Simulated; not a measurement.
**CuI: response to strain**

CuI is deformed so: zz strain of -1 %. What stress and forces result, by LAPW, PAW and all-electron datasets made for the crystal?

Computed with an electronic-structure code (DFT LDA, scalar-relativistic, unless a step's input says otherwise).

### 1 The system as given

Symmetry: Cmcm, No. 63, orthorhombic system. The conventional cell has a = 7.466 Å, b = 7.422 Å, c = 4.307 Å, α = 90.00°, β = 90.00°, γ = 90.00°. Cu (site symmetry m2m) has 2 Cu at 2.46 Å and 3 I at 2.58 to 2.59 Å as nearest neighbours. I (site symmetry m2m) is surrounded by 3 Cu at 2.58 to 2.59 Å.

As a file:

```cif
data_structure
_symmetry_space_group_name_H-M 'P 1'
_symmetry_Int_Tables_number 1
_cell_length_a 5.2639
_cell_length_b 5.2639
_cell_length_c 4.3070
_cell_angle_alpha 90.000
_cell_angle_beta 90.000
_cell_angle_gamma 89.660
_cell_volume 119.34
loop_
_atom_site_label
_atom_site_type_symbol
_atom_site_fract_x
_atom_site_fract_y
_atom_site_fract_z
_atom_site_occupancy
Cu1 Cu 0.42044 0.57956 0.75000 1
Cu2 Cu 0.57956 0.42044 0.25000 1
I1 I 0.77004 0.22996 0.75000 1
I2 I 0.22996 0.77004 0.25000 1
```

Atoms are numbered in the order of the input: Cu1, Cu2, I3, I4.

### 2 The deformed structure

Space group Cmcm before, Cmcm after.

### 3 All-electron LAPW

Input file input.yaml:

```yaml
crystal:
  lattice:
    - [3.73316759, -3.71108637, 0.0]
    - [3.73316759, 3.71108637, 0.0]
    - [0.0, 0.0, 4.2639276933]
  atoms:
    - { symbol: Cu, position: [0.42043883, 0.57956117, 0.75] }
    - { symbol: Cu, position: [0.57956117, 0.42043883, 0.25] }
    - { symbol: I, position: [0.77004268, 0.22995732, 0.75] }
    - { symbol: I, position: [0.22995732, 0.77004268, 0.25] }
kpoints:
  mp_grid: { grid: [5, 5, 6] }
  band_path:
    path:
      - [0.0, 0.0, 0.0]
      - [0.5, 0.5, 0.0]
      - [0.4970513089, 0.5029486911, 0.0]
      - [-0.4970513089, 0.4970513089, 0.0]
      - [0.0, 0.0, 0.0]
      - [0.0, 0.0, 0.5]
      - [-0.4970513089, 0.4970513089, 0.5]
      - [0.4970513089, 0.5029486911, 0.5]
      - [0.5, 0.5, 0.5]
    npoints: 5
scf:
  occupations: { method: fermi_dirac, width: 0.02 }
hamiltonian:
  xc: lda
  pseudopotentials: { kind: all_electron, lapw: { basis_error: 0.0005 } }
output:
  forces: true
  stress: true
  eigenvalues: true
```

Launch:

```bash
$ dft run input.yaml --threads 1 --pin off --max-ram 6144MiB --backend cpu --events-out ev --progress --plain --runs-dir out
```

The program printed, cut to the lines that bear on the results:

```text
LAPW: plane waves up to 9.645 Å⁻¹, error target 5.0e-4 eV per atom; small_component_spin mean_spin; Cu in spheres of 1.219 Å, 19 of its electrons in bands, Dirac shells []; I in spheres of 1.251 Å, 25 of its electrons in bands, Dirac shells []
[...]
Pseudopotentials: kind: all_electron
Pseudopotential: Cu, LAPW, valence charge 19, Koelling and Harmon's equation, gaussian nucleus
Pseudopotential: I, LAPW, valence charge 25, Koelling and Harmon's equation, gaussian nucleus
Functional definition: SPW92
[...]
Crystal: 4 atoms, lattice volume = 118.146 Å³
Basis set: ecut = 354.4283539409257 eV, 1805 PW (Γ), exchange–correlation at level 2
Bands: 53, of which v1, the nominal top of the filled ones, is band 44 counted from 1 (43 counted from 0)
Symmetry: 8 space group operations
Space group: Cmcm (ITA 63), of the structure as read, at distance tolerance 4.9e-5 Å
k-points: 36 of 150
[...]
SCF iter   1: F=—  HF=-476900.686324 eV  |F-HF|=—  |Δ(HF+E_count)|=         —  Δρ=2.08e-2  dr2=5.57e-1  ethr=6.31e-4  ⟨swp⟩=2.2  Hψ=12769  notcnv=0
[...]
the basis was enlarged: its passes take 495.0 KiB over the memory plan, 1 of 1 planned eigensolver slots
[...]
SCF iter  10: F=-476899.873645 eV  HF=-476899.873645 eV  |F-HF|=6.47e-8  |Δ(HF+E_count)|=   2.28e-7  Δρ=2.43e-6  dr2=1.08e-8  ethr=6.26e-10  ⟨swp⟩=2.8  Hψ=5326  notcnv=0
[...]
NSCF: frozen V_eff on 41 k-points
SCF converged after 10 iterations
Free energy (F): -476899.873645 eV
[...]
E sigma→0 (E₀):  -476899.873645 eV
Fermi energy:    8.623685 eV
[...]
--- Forces (eV/Å), atoms counted from 1 ---
  atom   1  Cu     0.00000000    -0.02999572     0.00000000
  atom   2  Cu     0.00000000     0.02999572     0.00000000
  atom   3  I      0.00000000     0.31134704     0.00000000
  atom   4  I      0.00000000    -0.31134704     0.00000000
[...]
--- Stress (GPa, compression-positive) ---
       -1.099593       0.000000       0.000000
        0.000000      -3.131885       0.000000
        0.000000       0.000000      -3.210882
  P = ⅓ Tr σ = -2.4808 GPa (-24.808 kbar)
--- Band table (eV; the first three rows and the last of 36) ---
[...]
```

Wall time 2.2 min (1 thread of Arm Neoverse V2, shared host); peak memory 0.74 GiB.

This run gives: pressure -2.48 GPa; gap 0.85 eV, direct at Γ; largest force 0.311 eV/Å.

### 4 Frozen-core PAW

Input file input.yaml:

```yaml
crystal:
  lattice:
    - [3.73316759, -3.71108637, 0.0]
    - [3.73316759, 3.71108637, 0.0]
    - [0.0, 0.0, 4.2639276933]
  atoms:
    - { symbol: Cu, position: [0.42043883, 0.57956117, 0.75] }
    - { symbol: Cu, position: [0.57956117, 0.42043883, 0.25] }
    - { symbol: I, position: [0.77004268, 0.22995732, 0.75] }
    - { symbol: I, position: [0.22995732, 0.77004268, 0.25] }
kpoints:
  mp_grid: { grid: [5, 5, 6] }
scf:
  occupations: { method: fermi_dirac, width: 0.02 }
hamiltonian:
  xc: lda
  pseudopotentials: { kind: paw }
output:
  forces: true
  stress: true
  eigenvalues: true
  efg: { contact_densities: true }
  write_density: true
  write_potential: true
  elf: true
  volumetric_format: npy
```

Launch:

```bash
$ dft run input.yaml --threads 1 --pin off --max-ram 6144MiB --backend cpu --events-out ev --progress --plain --runs-dir out
```

The program printed, cut to the lines that bear on the results:

```text
I: output.efg is read without spin–orbit coupling, which moves field gradients at and beside such atoms by some per cent and up to a factor of two; PAW files take it under magnetization.noncollinear and magnetization.spin_orbit
[...]
Pseudopotentials: kind: paw
Pseudopotential: Cu, paw, valence charge 19, recommended cutoff 420 eV (normal)
Pseudopotential: I, paw, valence charge 17, recommended cutoff 420 eV (normal)
[... 1 set-up line as earlier in the session ...]
[...]
Crystal: 4 atoms, lattice volume = 118.146 Å³
Basis set: ecut = 420 eV, 2295 PW (Γ)
Bands: 44, of which v1, the nominal top of the filled ones, is band 36 counted from 1 (35 counted from 0)
[... 2 set-up lines as earlier in the session ...]
k-points: 36 of 150
[...]
--- Stress (GPa, compression-positive) ---
       -1.100182       0.000000       0.000000
        0.000000      -3.138180       0.000000
        0.000000       0.000000      -3.212905
  P = ⅓ Tr σ = -2.4838 GPa (-24.838 kbar)
--- PAW observables at the nuclei: V_zz in 10²¹ V/m², potentials from the cell's mean, atoms counted from 1 ---
  atom   1  Cu V_zz =    +4.431026   η = 0.5476   by run symmetry: allowed
            electrostatic potential = -3753.650877 V   contact ρ = 146768.322254 e/Å³
  atom   2  Cu V_zz =    +4.431026   η = 0.5476   by run symmetry: allowed
            electrostatic potential = -3753.650877 V   contact ρ = 146768.322254 e/Å³
  atom   3  I  V_zz =   -42.041388   η = 0.5185   by run symmetry: allowed
            electrostatic potential = -8886.878324 V   contact ρ = 1597656.416169 e/Å³
  atom   4  I  V_zz =   -42.041388   η = 0.5185   by run symmetry: allowed
            electrostatic potential = -8886.878324 V   contact ρ = 1597656.416169 e/Å³
--- Band table (eV; the first three rows and the last of 36) ---
[...]
```

It took 18 s on 1 thread of Arm Neoverse V2, shared host; peak memory 0.5 GiB.

In short: pressure -2.48 GPa; gap on the k mesh 0.85 eV; largest force 0.312 eV/Å; Vzz Cu1 4.43 (η = 0.55), I3 -42.0 (η = 0.52) (10²¹ V/m²).

The fields are shown in the conventional cell of this run's space group, carried over from its grid by interpolation.

Density in a lattice plane of the grid's cell (edges 7.42 and 4.26 Å, at 0.000 of the third edge), which holds Cu and I.

Ten even steps from '0' (0.02 e/Å³) to '9' (56.22 e/Å³):
```
000000000000000000000000
000001100000024100000000
000013210000059400000000
000001100000024100000000
000000000000000000000000
000000000000000000000000
000000000000000000000000
000000000142000000110000
000000000495000001231000
000000000142000000110000
000000000000000000000000
000000000000000000000000
```
Columns run along the first of these edges and rows up along the second, over one cell in 24 and 12 even steps from the bottom left corner. Atoms in the plane (fractional): Cu at (0.58, 0.75), Cu at (0.42, 0.25), I at (0.23, 0.75), I at (0.77, 0.25).

ELF in the same plane.

Ten even steps from ' ' (0.02) to '@' (0.89):
```
  ==######**********--::..::::....--++**++==..  
::######++::::==++**==..::==**==::..::::..      
--######--==--::++**--..::##@@**::......        
::######++::::==++**==..::==**==::..::::..      
  ==######**********--::..::::....--++**++==..  
  ..++##########++::..::::::..::++##########++..
    ..==++**++--....::::..::--**********######==
::      ..::::..::==**==::..==**++==::::++######
--        ......::**@@##::..--**++::--==--######
::      ..::::..::==**==::..==**++==::::++######
    ..==++**++--....::::..::--**********######==
  ..++##########++::..::::::..::++##########++..
```
Columns run along the first of these edges and rows up along the second, over one cell in 24 and 12 even steps from the bottom left corner. Atoms in the plane (fractional): Cu at (0.58, 0.75), Cu at (0.42, 0.25), I at (0.23, 0.75), I at (0.77, 0.25).

Both are smooth fields of the valence electrons: close to the nuclei they are not physical.

Outside the cores ELF peaks at 0.82 beside I, off the lines to its neighbours, 1.3 Å from I.

### 5 All-electron PAW on datasets made for the crystal

Changes to input.yaml since step 4:

```diff
@@ -16,3 +16,3 @@
   xc: lda
-  pseudopotentials: { kind: paw }
+  pseudopotentials: { kind: all_electron, datasets: crystal }
 output:
@@ -22,5 +22 @@
   efg: { contact_densities: true }
-  write_density: true
-  write_potential: true
-  elf: true
-  volumetric_format: npy
```

Launch:

```bash
$ dft run input.yaml --threads 1 --pin off --max-ram 6144MiB --backend cpu --events-out ev --progress --plain --runs-dir out
```

The program printed:

```text
hamiltonian.pseudopotentials.datasets: crystal makes datasets for this crystal and solves the spheres of its atoms anew in each pass: cutoff 280.0 eV, the density's 1120.0 eV; for an error of 0.50 meV an atom under PBE, 2.0 meV for the cell; an energy difference from a run of another recipe may be off by several times the error for the cell, under r2SCAN by more, where some 0.1 meV an atom stays at smaller errors; Cu in spheres of 1.217 Å, 11 of its electrons in bands, 8 on its site; I in spheres of 1.339 Å, 7 of its electrons in bands, 10 on its site; only band paths and densities of states list, in semicore columns, the levels of the semicore shells that are solved separately: 3s of Cu, 3p of Cu, 4d of I
I: output.efg is read without spin–orbit coupling, which moves field gradients at and beside such atoms by some per cent and up to a factor of two; PAW files take it under magnetization.noncollinear and magnetization.spin_orbit
Engine: dft
[... 1 set-up line as earlier in the session ...]
Pseudopotential: Cu, paw, valence charge 19, recommended cutoff 280 eV (normal), Koelling and Harmon's equation, gaussian nucleus
Pseudopotential: I, paw, valence charge 17, recommended cutoff 280 eV (normal), Koelling and Harmon's equation, gaussian nucleus
[... 1 set-up line as earlier in the session ...]
  exchange = slater_x
  correlation = pw_c
Crystal: 4 atoms, lattice volume = 118.146 Å³
Basis set: ecut = 280 eV, 1271 PW (Γ)
Bands: 22, of which v1, the nominal top of the filled ones, is band 18 counted from 1 (17 counted from 0)
[... 2 set-up lines as earlier in the session ...]
k-points: 36 of 150
Non-local potential: Cu, projectors of the file, l = 0: 1, l = 1: 1, l = 2: 2
Non-local potential: I, projectors of the file, l = 0: 1, l = 1: 1
PAW form: soft (Blöchl's): semilocal exchange-correlation on the pseudo side does not see the compensation charge
PAW one-centre angular grid: Cu, 590 points (default); XC on its mesh's 1885 points in the sphere
PAW one-centre angular grid: I, 110 points (default); XC on its mesh's 1849 points in the sphere
Initial density: superposition of atomic densities (neutral atoms: chi_scale 0, normalization atom)
Initial wavefunctions: pseudopotential atomic-orbital guess
Functional: x = slater, c = lda
iter 1 solved again at ethr=1.28e-2 eV; its pass at ethr=1.00e-1 eV (dr2=4.62e0 eV) is discarded
SCF iter   1: F=—  HF=-476900.820273 eV  |F-HF|=—  |Δ(HF+E_count)|=         —  Δρ=6.25e-2  dr2=3.93e0  ethr=1.28e-2  ⟨swp⟩=3.4  Hψ=4260  notcnv=0
preconditioner: auto → Resta (q_TF=auto, 2.238 Å⁻¹)  ε∞=10.0  [insulator: Δε(μ)=0.121 eV  Ē_g=6.844 eV  σ=0.020 eV  W_gap=0.91  n_scr=22 (ndim 8)  ℏωp=20.5 eV  f_vac=0.012  D(μ)=0.06/eV (n_scr^D=0)  ε∞_Penn≈10.0]
SCF iter   2: F=—  HF=-476900.695115 eV  |F-HF|=—  |Δ(HF+E_count)|=   1.25e-1  Δρ=2.92e-2  dr2=9.93e-1  ethr=1.09e-2  ⟨swp⟩=3.6  Hψ=2303  notcnv=0
SCF iter   3: F=—  HF=-476899.941891 eV  |F-HF|=—  |Δ(HF+E_count)|=   7.53e-1  Δρ=1.38e-2  dr2=2.02e-1  ethr=2.76e-3  ⟨swp⟩=3.3  Hψ=2238  notcnv=0  defer=1
iter 4 solved again at ethr=3.22e-5 eV; its pass at ethr=5.62e-4 eV (dr2=1.16e-2 eV) is discarded
SCF iter   4: F=—  HF=-476899.874261 eV  |F-HF|=—  |Δ(HF+E_count)|=   6.76e-2  Δρ=2.47e-3  dr2=1.08e-2  ethr=3.22e-5  ⟨swp⟩=3.6  Hψ=3852  notcnv=0  defer=8
SCF iter   5: F=—  HF=-476899.874026 eV  |F-HF|=—  |Δ(HF+E_count)|=   2.35e-4  Δρ=1.87e-3  dr2=5.02e-3  ethr=3.01e-5  ⟨swp⟩=2.4  Hψ=1578  notcnv=0  defer=2
SCF iter   6: F=—  HF=-476899.874344 eV  |F-HF|=—  |Δ(HF+E_count)|=   3.18e-4  Δρ=4.61e-4  dr2=4.54e-4  ethr=1.40e-5  ⟨swp⟩=3.1  Hψ=1771  notcnv=0  defer=1
SCF iter   7: F=—  HF=-476899.874261 eV  |F-HF|=—  |Δ(HF+E_count)|=   8.30e-5  Δρ=1.48e-4  dr2=6.20e-5  ethr=1.26e-6  ⟨swp⟩=2.8  Hψ=1749  notcnv=0  defer=2
SCF iter   8: F=—  HF=-476899.874265 eV  |F-HF|=—  |Δ(HF+E_count)|=   3.84e-6  Δρ=9.37e-5  dr2=1.37e-5  ethr=1.72e-7  ⟨swp⟩=3.1  Hψ=1628  notcnv=0  defer=1
SCF iter   9: F=—  HF=-476899.874271 eV  |F-HF|=—  |Δ(HF+E_count)|=   6.57e-6  Δρ=7.97e-5  dr2=6.78e-6  ethr=3.79e-8  ⟨swp⟩=3.0  Hψ=1753  notcnv=0
SCF iter  10: F=—  HF=-476899.874269 eV  |F-HF|=—  |Δ(HF+E_count)|=   1.89e-6  Δρ=9.07e-6  dr2=1.35e-7  ethr=1.88e-8  ⟨swp⟩=3.0  Hψ=1868  notcnv=0
SCF iter  11: F=—  HF=-476899.874269 eV  |F-HF|=—  |Δ(HF+E_count)|=   2.51e-8  Δρ=1.01e-5  dr2=1.03e-7  ethr=3.75e-10  ⟨swp⟩=4.0  Hψ=2227  notcnv=0
SCF iter  12: F=-476899.874269 eV  HF=-476899.874269 eV  |F-HF|=1.28e-8  |Δ(HF+E_count)|=   2.65e-8  Δρ=2.65e-6  dr2=7.66e-9  ethr=2.87e-10  ⟨swp⟩=3.0  Hψ=1558  notcnv=0
SCF 1 converged in 12 iterations: F = -476899.874267 eV  dr2 = 7.66e-9
  Residual-converged pass: ⟨swp⟩=4.0  Hψ=2276  notcnv=0  max |occ|·‖R‖ = 6.7e-6 eV (tolerance 6.7e-6 eV)  dr2=5.87e-9  dr2_onsite=9.40e-9  max |Δocc| = 1.1e-14
SCF converged after 12 iterations
Free energy (F): -476899.874267 eV
Harris-Foulkes:  -476899.874268 eV  (|F-HF|=1.28e-8)
Internal energy: -476899.874267 eV  (E = F + TS)
E sigma→0 (E₀):  -476899.874267 eV
Past the cutoff: the bands carry plane waves up to 1.75 times it, of which those up to 1.5 times it add -0.000531 eV an atom, each by itself; the spheres take 0.000736 eV an atom off the energy for waves past 1.75 times it
By the cutoff:   a pressure is off by up to 0.009 GPa (1.2 times the spheres' own share and the shells' term, over an atom's volume, and 0.004 GPa: a bound that held against runs at twice the plane waves)
Past the cutoffs: a stress includes 0.0049 GPa for waves and charges beyond them, in addition to the slope of what the spheres take
In the spheres:  the bands' charges fall short by 9.7e-7 e at most (sound up to 1e-3), those of shells solved beside the bands by 1.6e-7 e (sound up to 5e-4)
Fermi energy:    8.623622 eV
--- Per-component energies (eV) ---
  The terms above E_closure are by the made datasets' own strengths, without shells solved beside the bands.
--- Forces (eV/Å), atoms counted from 1 ---
  atom   1  Cu     0.00000000    -0.02995247     0.00000000
  atom   2  Cu     0.00000000     0.02995247     0.00000000
  atom   3  I      0.00000000     0.31091158     0.00000000
  atom   4  I      0.00000000    -0.31091158     0.00000000
  max |Σ_I F_I| component: 0.00e0 eV/Å
--- Stress (GPa, compression-positive) ---
       -1.101630       0.000000       0.000000
        0.000000      -3.132880       0.000000
        0.000000       0.000000      -3.211590
  P = ⅓ Tr σ = -2.4820 GPa (-24.820 kbar)
  It holds what live shells' own plane waves past their cutoff add
--- PAW observables at the nuclei: V_zz in 10²¹ V/m², potentials from the cell's mean, atoms counted from 1 ---
  atom   1  Cu V_zz =    +4.348797   η = 0.5597   by run symmetry: allowed
            electrostatic potential = -3750.610477 V   contact ρ = 146837.539737 e/Å³
  atom   2  Cu V_zz =    +4.348797   η = 0.5597   by run symmetry: allowed
            electrostatic potential = -3750.610477 V   contact ρ = 146837.539737 e/Å³
  atom   3  I  V_zz =   -42.370598   η = 0.5215   by run symmetry: allowed
            electrostatic potential = -8882.573809 V   contact ρ = 1597426.619435 e/Å³
  atom   4  I  V_zz =   -42.370598   η = 0.5215   by run symmetry: allowed
            electrostatic potential = -8882.573809 V   contact ρ = 1597426.619435 e/Å³
--- Band table (eV; the first three rows and the last of 36) ---
  k-point 0: bands = ["-5.7885", "-5.0351", "2.5110", "3.8543", "4.0958", "4.1849", "4.2729", "5.3794", "5.5422", "5.7416", "5.8163", "5.9304", "6.2298", "6.2881", "6.2904", "6.6366", "7.1992", "8.1999", "9.0465", "9.7542"]
  k-point 1: bands = ["-5.6921", "-5.0282", "2.6265", "3.8512", "3.8559", "4.0172", "4.2487", "5.1908", "5.5025", "5.5361", "5.8484", "5.8703", "6.0644", "6.2517", "6.6105", "6.6594", "7.0758", "7.4787", "9.7678", "9.9776"]
  k-point 2: bands = ["-5.4516", "-5.0536", "2.7199", "3.1446", "3.6992", "4.0376", "4.4313", "5.1049", "5.2286", "5.5758", "5.8337", "5.9652", "6.1258", "6.1816", "6.5254", "6.5448", "6.7134", "6.7461", "10.6850", "10.8268"]
  k-point 35: bands = ["-5.1472", "-5.1472", "2.5693", "2.5693", "3.9537", "3.9537", "4.5398", "4.5398", "5.2841", "5.2841", "5.9408", "5.9408", "6.0569", "6.0569", "6.2947", "6.2947", "6.5166", "6.5166", "11.4951", "11.4951"]
```

Run time: 20 s. Hardware: 1 thread of Arm Neoverse V2, shared host; peak memory 0.72 GiB.

In short: pressure -2.48 GPa; gap on the k mesh 0.85 eV; largest force 0.311 eV/Å; Vzz Cu1 4.35 (η = 0.56), I3 -42.4 (η = 0.52) (10²¹ V/m²).

### 6 Side by side

Stress (GPa, compression positive):

| method | xx | yy | zz | yz | xz | xy |
| --- | --- | --- | --- | --- | --- | --- |
| LAPW | -1.10 | -3.13 | -3.21 | 0.00 | 0.00 | 0.00 |
| PAW | -1.10 | -3.14 | -3.21 | 0.00 | 0.00 | 0.00 |
| crystal datasets | -1.10 | -3.13 | -3.21 | 0.00 | 0.00 | 0.00 |

Forces (eV/Å):

```
atom  LAPW x  LAPW y  LAPW z  PAW x   PAW y  PAW z  crystal datasets x  crystal datasets y  crystal datasets z
 Cu1   0.000  -0.030   0.000  0.000  -0.029  0.000               0.000              -0.030               0.000
 Cu2   0.000   0.030   0.000  0.000   0.029  0.000               0.000               0.030               0.000
  I3   0.000   0.311   0.000  0.000   0.312  0.000               0.000               0.311               0.000
  I4   0.000  -0.311   0.000  0.000  -0.312  0.000               0.000              -0.311               0.000
```

| method | pressure (GPa) | gap on the k mesh (eV) | largest force (eV/Å) | Vzz Cu1 (10²¹ V/m²) | Vzz I3 (10²¹ V/m²) | SCF cycles, all passes |
| --- | --- | --- | --- | --- | --- | --- |
| LAPW | -2.48 | 0.85 | 0.311 | – | – | 10 |
| PAW | -2.48 | 0.85 | 0.312 | 4.43 | -42.04 | 9 |
| crystal datasets | -2.48 | 0.85 | 0.311 | 4.35 | -42.37 | 12 |

### 7 What came out

```
                                 quantity                                              value
                                 pressure  LAPW -2.48, PAW -2.48, crystal datasets -2.48 GPa
largest shear or deviatoric stress (LAPW)                                           1.38 GPa
```

In words: The largest part of the stress beyond the pressure is 1.38 GPa in size, in the xx component; the atoms are carried along and not relaxed. No run of the undeformed cell stands beside it, so the pressure holds what the given cell had before the change. PAW: stress within 0.01 GPa of LAPW, forces within 1 meV/Å. Crystal datasets: stress within 0.01 GPa of LAPW, forces within 1 meV/Å. Spin-orbit coupling is left out, though the cell holds I; in elements this heavy it can shift bands and gaps by tenths of an eV.

These are semilocal Kohn-Sham gaps, which aren't the measured quantity. Such gaps usually fall short of the measured ones; spin-orbit coupling, left out here, narrows gaps with I, so the two errors partly cancel.
